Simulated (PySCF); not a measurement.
# Nonane (C₉H₂₀): NMR shifts in solvents, part 2 of 2

PySCF 2.14.0. Atoms count from 0. The steps go on from the part before.

### Step 6. NMR shieldings: WP04/pcSseg-1 in chloroform

What the job is given:

```
{"job": {"kind": "nmr", "xc": "WP04", "basis": "pcSseg-1", "solvent": "chloroform", "pop": false}, "charge": 0, "multiplicity": 1}
C     -4.743598    -0.034803     0.203242
C     -3.438284     0.156422    -0.551921
C     -2.205798    -0.206406     0.265008
C     -0.895107    -0.046740    -0.492040
C      0.335213    -0.411847     0.325851
C      1.647103    -0.244244    -0.427042
C      2.872085    -0.613465     0.399643
C      4.202409    -0.507789    -0.340606
C      4.568833     0.900497    -0.786433
H     -4.771140     0.581090     1.116840
H     -5.614602     0.241506    -0.410535
H     -4.875472    -1.083858     0.513064
H     -3.451168    -0.449117    -1.475515
H     -3.353220     1.205505    -0.887250
H     -2.177716     0.414975     1.178922
H     -2.297776    -1.249316     0.619746
H     -0.801585     0.996319    -0.845940
H     -0.923819    -0.668402    -1.405315
H      0.360127     0.204186     1.243421
H      0.244236    -1.456821     0.674409
H      1.728456     0.799644    -0.776765
H      1.625281    -0.864641    -1.342126
H      2.750550    -1.646653     0.769088
H      2.905491     0.023087     1.303129
H      4.181384    -1.178788    -1.217987
H      5.001063    -0.897625     0.312677
H      3.852299     1.301081    -1.520016
H      4.587335     1.596010     0.068554
H      5.564204     0.925928    -1.255779
```

With the program's defaults for keys left out, this is: GIAO WP04/pcSseg-1 NMR shielding, non-relativistic, IEF-PCM chloroform.

The log of the run:

```text
coarse grid: 22176 points
cycle   1  E = -364.2863086866  dE =  2.676e-01  |g| = 8.564e-01  |ddm| = 4.612e+00
cycle   2  E = -364.1842747126  dE =  1.020e-01  |g| = 1.052e+00  |ddm| = 1.635e+00
cycle   3  E = -364.4885754241  dE = -3.043e-01  |g| = 3.994e-02  |ddm| = 9.480e-01
cycle   4  E = -364.4888575769  dE = -2.822e-04  |g| = 1.857e-02  |ddm| = 5.042e-02
cycle   5  E = -364.4889261400  dE = -6.856e-05  |g| = 7.770e-03  |ddm| = 1.910e-02
cycle   6  E = -364.4889407616  dE = -1.462e-05  |g| = 7.906e-04  |ddm| = 6.190e-03
cycle   7  E = -364.4889408967  dE = -1.351e-07  |g| = 3.111e-04  |ddm| = 8.488e-04
final grid: 208312 points
cycle   8  E = -364.5761640264  dE = -1.036e-04  |g| = 1.117e-02  |ddm| = 4.349e-02
cycle   9  E = -364.5761464165  dE =  1.761e-05  |g| = 1.382e-02  |ddm| = 2.023e-02
cycle  10  E = -364.5761972327  dE = -5.082e-05  |g| = 3.117e-04  |ddm| = 1.127e-02
cycle  11  E = -364.5761972414  dE = -8.630e-09  |g| = 2.443e-04  |ddm| = 4.719e-04
cycle  12  E = -364.5761972555  dE = -1.417e-08  |g| = 4.790e-05  |ddm| = 2.184e-04
cycle  13  E = -364.5761972561  dE = -5.624e-10  |g| = 5.225e-06  |ddm| = 4.425e-05
converged SCF energy = -364.5761972561

GIAO shielding tensors (ppm)
atom      isotropic    diamagn.    paramagn.     s11        s22        s33       span
  0 C      154.710     241.602     -86.893    143.625    148.027    172.478     28.853
  1 C      143.953     248.007    -104.054    131.428    141.500    158.931     27.503
  2 C      136.024     253.464    -117.440    116.562    131.991    159.520     42.958
  3 C      137.133     255.022    -117.889    118.044    133.689    159.666     41.623
  4 C      137.057     255.439    -118.382    118.119    133.381    159.672     41.553
  5 C      140.096     255.268    -115.172    121.202    141.146    157.938     36.736
  6 C      137.968     250.624    -112.656    125.346    134.630    153.927     28.581
  7 C      145.442     245.800    -100.357    138.641    141.320    156.366     17.725
  8 C      156.716     245.234     -88.518    144.145    155.208    170.795     26.650
  9 H       30.674      27.421       3.254     26.839     29.150     36.034      9.195
 10 H       30.457      22.181       8.276     26.309     27.815     37.247     10.938
 11 H       30.682      26.838       3.844     26.857     29.136     36.053      9.197
 12 H       30.437      31.701      -1.265     25.750     30.926     34.634      8.883
 13 H       30.410      32.385      -1.974     25.755     30.833     34.644      8.889
 14 H       30.515      36.882      -6.367     25.999     31.948     33.598      7.598
 15 H       30.536      36.201      -5.665     25.968     31.999     33.641      7.673
 16 H       30.480      38.267      -7.787     25.684     32.323     33.432      7.747
 17 H       30.488      37.474      -6.985     25.764     32.215     33.486      7.722
 18 H       30.544      38.685      -8.141     25.746     32.324     33.560      7.814
 19 H       30.502      37.809      -7.307     25.734     32.184     33.588      7.855
 20 H       30.261      38.754      -8.493     24.700     32.059     34.023      9.324
 21 H       30.731      37.256      -6.525     25.996     32.210     33.988      7.992
 22 H       30.280      33.600      -3.319     25.294     30.938     34.608      9.314
 23 H       30.536      34.878      -4.343     26.292     31.024     34.290      7.998
 24 H       30.408      29.550       0.858     26.420     29.509     35.296      8.876
 25 H       30.180      24.792       5.388     25.184     29.043     36.314     11.130
 26 H       30.466      32.235      -1.769     25.831     30.805     34.764      8.933
 27 H       30.895      28.984       1.911     27.325     29.051     36.309      8.985
 28 H       30.568      21.974       8.594     26.510     27.833     37.361     10.852
```

Wall time 2.2 min (1 thread of AMD EPYC, shared host); peak memory 1.4 GiB.

In short: δ C2 36.1, C4 36.1, C3 34.5, C1 28.4, H12 1.19, H14 1.08 ppm (means over like atoms).

### Step 7. Shielding tensors: wB97X-D/pcSseg-1 in chloroform

Settings changed since step 6:

```diff
@@ -1,2 +1,2 @@
-{"job": {"kind": "nmr", "xc": "WP04", "basis": "pcSseg-1", "solvent": "chloroform", "pop": false}, "charge": 0, "multiplicity": 1}
+{"job": {"kind": "nmr", "xc": "wB97X-D", "basis": "pcSseg-1", "solvent": "chloroform", "pop": false}, "charge": 0, "multiplicity": 1}
 C     -4.743598    -0.034803     0.203242
```

Level: GIAO wB97X-D/pcSseg-1 NMR shielding, non-relativistic, IEF-PCM chloroform.

The log of the run:

```text
coarse grid: 22176 points
cycle   1  E = -354.7661694780  dE =  8.892e-01  |g| = 3.074e-01  |ddm| = 4.409e+00
cycle   2  E = -354.7857675328  dE = -1.960e-02  |g| = 1.926e-01  |ddm| = 4.349e-01
cycle   3  E = -354.7951937206  dE = -9.426e-03  |g| = 2.837e-02  |ddm| = 1.582e-01
cycle   4  E = -354.7954403230  dE = -2.466e-04  |g| = 3.752e-03  |ddm| = 3.670e-02
cycle   5  E = -354.7954436066  dE = -3.284e-06  |g| = 1.603e-03  |ddm| = 4.941e-03
final grid: 208312 points
cycle   6  E = -354.8587057796  dE = -3.006e-04  |g| = 4.047e-03  |ddm| = 5.462e-02
cycle   7  E = -354.8587109844  dE = -5.205e-06  |g| = 2.100e-03  |ddm| = 9.532e-03
cycle   8  E = -354.8587119568  dE = -9.723e-07  |g| = 7.698e-04  |ddm| = 2.231e-03
cycle   9  E = -354.8587121420  dE = -1.853e-07  |g| = 9.613e-05  |ddm| = 1.215e-03
cycle  10  E = -354.8587121449  dE = -2.908e-09  |g| = 4.823e-05  |ddm| = 2.001e-04
cycle  11  E = -354.8587121456  dE = -6.883e-10  |g| = 4.693e-06  |ddm| = 7.545e-05
converged SCF energy = -354.8587121456

GIAO shielding tensors (ppm)
atom      isotropic    diamagn.    paramagn.     s11        s22        s33       span
  0 C      168.315     241.289     -72.974    156.697    162.015    186.233     29.537
  1 C      158.411     246.275     -87.864    145.998    156.169    173.066     27.068
  2 C      149.068     250.810    -101.742    128.606    145.021    173.578     44.972
  3 C      150.482     251.772    -101.290    130.620    147.118    173.707     43.087
  4 C      150.414     251.975    -101.561    130.775    146.798    173.671     42.896
  5 C      153.809     252.024     -98.215    133.834    155.993    171.599     37.764
  6 C      151.482     247.820     -96.337    139.221    147.976    167.251     28.030
  7 C      160.279     244.178     -83.899    154.058    155.883    170.897     16.838
  8 C      170.511     244.855     -74.345    157.019    170.128    184.385     27.366
  9 H       30.453      26.889       3.563     26.250     28.783     36.326     10.075
 10 H       30.194      23.515       6.678     25.554     27.372     37.656     12.102
 11 H       30.463      26.608       3.855     26.271     28.770     36.347     10.076
 12 H       30.220      31.110      -0.890     25.108     30.677     34.875      9.767
 13 H       30.190      31.423      -1.233     25.113     30.575     34.882      9.768
 14 H       30.302      35.114      -4.812     25.498     31.704     33.704      8.206
 15 H       30.330      34.879      -4.549     25.473     31.764     33.752      8.279
 16 H       30.253      36.142      -5.889     25.120     32.092     33.546      8.425
 17 H       30.260      35.837      -5.578     25.202     31.972     33.605      8.403
 18 H       30.323      36.456      -6.133     25.181     32.089     33.699      8.518
 19 H       30.269      36.106      -5.837     25.169     31.928     33.708      8.539
 20 H       30.013      36.178      -6.166     24.053     31.957     34.028      9.975
 21 H       30.570      35.498      -4.928     25.478     31.986     34.247      8.769
 22 H       30.029      32.604      -2.575     24.629     30.635     34.824     10.195
 23 H       30.347      33.203      -2.856     25.772     30.749     34.519      8.747
 24 H       30.208      29.193       1.014     25.841     29.191     35.591      9.750
 25 H       29.929      26.507       3.421     24.416     28.665     36.705     12.290
 26 H       30.234      30.268      -0.034     25.170     30.553     34.979      9.808
 27 H       30.731      28.312       2.418     26.834     28.671     36.687      9.853
 28 H       30.307      23.854       6.453     25.784     27.375     37.763     11.978
```

It took 3 min on 1 thread of AMD EPYC, shared host; peak memory 1.6 GiB.

Key values: δ C2 35.0, C4 34.9, C3 33.1, C1 25.9, H12 1.22, H14 1.11 ppm (means over like atoms).

### Step 8. Run by run: NMR shifts

Shifts (ppm) of some atoms, chosen among heavy atoms and hydrogens apart, means over like atoms, with basis size and wall time:

```tsv
run	C2	C4	C3	C1	C0	H12	H18	functions	time
PBE0/pcSseg-1 in chloroform	35.8	35.6	33.8	26.6	15.8	1.27	1.09	253	2.2 min
PBE0/pcSseg-1 in cyclohexane	35.6	35.4	33.6	26.4	15.7	1.27	1.10	253	2.3 min
PBE0/pcSseg-1 in methanol	36.0	35.8	33.9	26.8	15.9	1.27	1.09	253	2 min
WP04/pcSseg-1 in chloroform	36.1	36.1	34.5	28.4	17.4	1.19	1.03	253	2.2 min
wB97X-D/pcSseg-1 in chloroform	35.0	34.9	33.1	25.9	15.9	1.22	1.07	253	3 min
measured	–	29.8	–	–	–	–	–	–	–
```

Measured: unspecified (compiled from literature); RSC Adv. 2025, Origin of 13C NMR chemical shifts elucidated based on molecular orbital theory (ESI).

### Step 9. Summary of results

What follows sums up all 2 parts.

| quantity | value |
| --- | --- |
| point group | C1 |
| rotational constants (main isotopes) | 6.49, 0.38, 0.37 GHz |
| 13C shifts against TMS (PBE0/pcSseg-1, chloroform, means over atoms taken as alike) | 35.8, 35.6, 33.8, 26.6, 15.8 ppm |
| 1H shifts against TMS (PBE0/pcSseg-1, chloroform, means over atoms taken as alike) | 1.27, 1.14, 1.12, 1.09, 0.96 ppm |
| measured, and computed on the same scale | C4 δ 29.8, 35.6 ppm |
| range of the shift of C2 (with its like atoms) (PBE0/pcSseg-1 runs) | 35.6 to 36.0 ppm |

**Reading.** The start of the PBE0/def2-SVP relaxation was shaken at random by about 0.01 Å, so part of the energy gained, and of the first lengths quoted, undoes that. Over 3 steps the energy fell by 0.225 eV; of the close pairs, C2–C3 changed most, 1.572 to 1.522 Å. No frequency check was run at this level, so the end point may be a saddle. The one measured 13C shift is missed by +5.8 ppm (computed less measured, unscaled). Vibration and temperature are missing from the calculation, and it holds one conformer, so part of the miss against the measured shifts is not the functional's. At one level, PBE0/pcSseg-1: Across the 3 runs the shift of C2 (with its like atoms) moves most, between 35.6 (PBE0/pcSseg-1 in cyclohexane) and 36.0 ppm (PBE0/pcSseg-1 in methanol). Each shift counts from a reference computed in the same medium, and that reference moves with the solvent too, so shifts and shieldings show the solvent's effect differently.
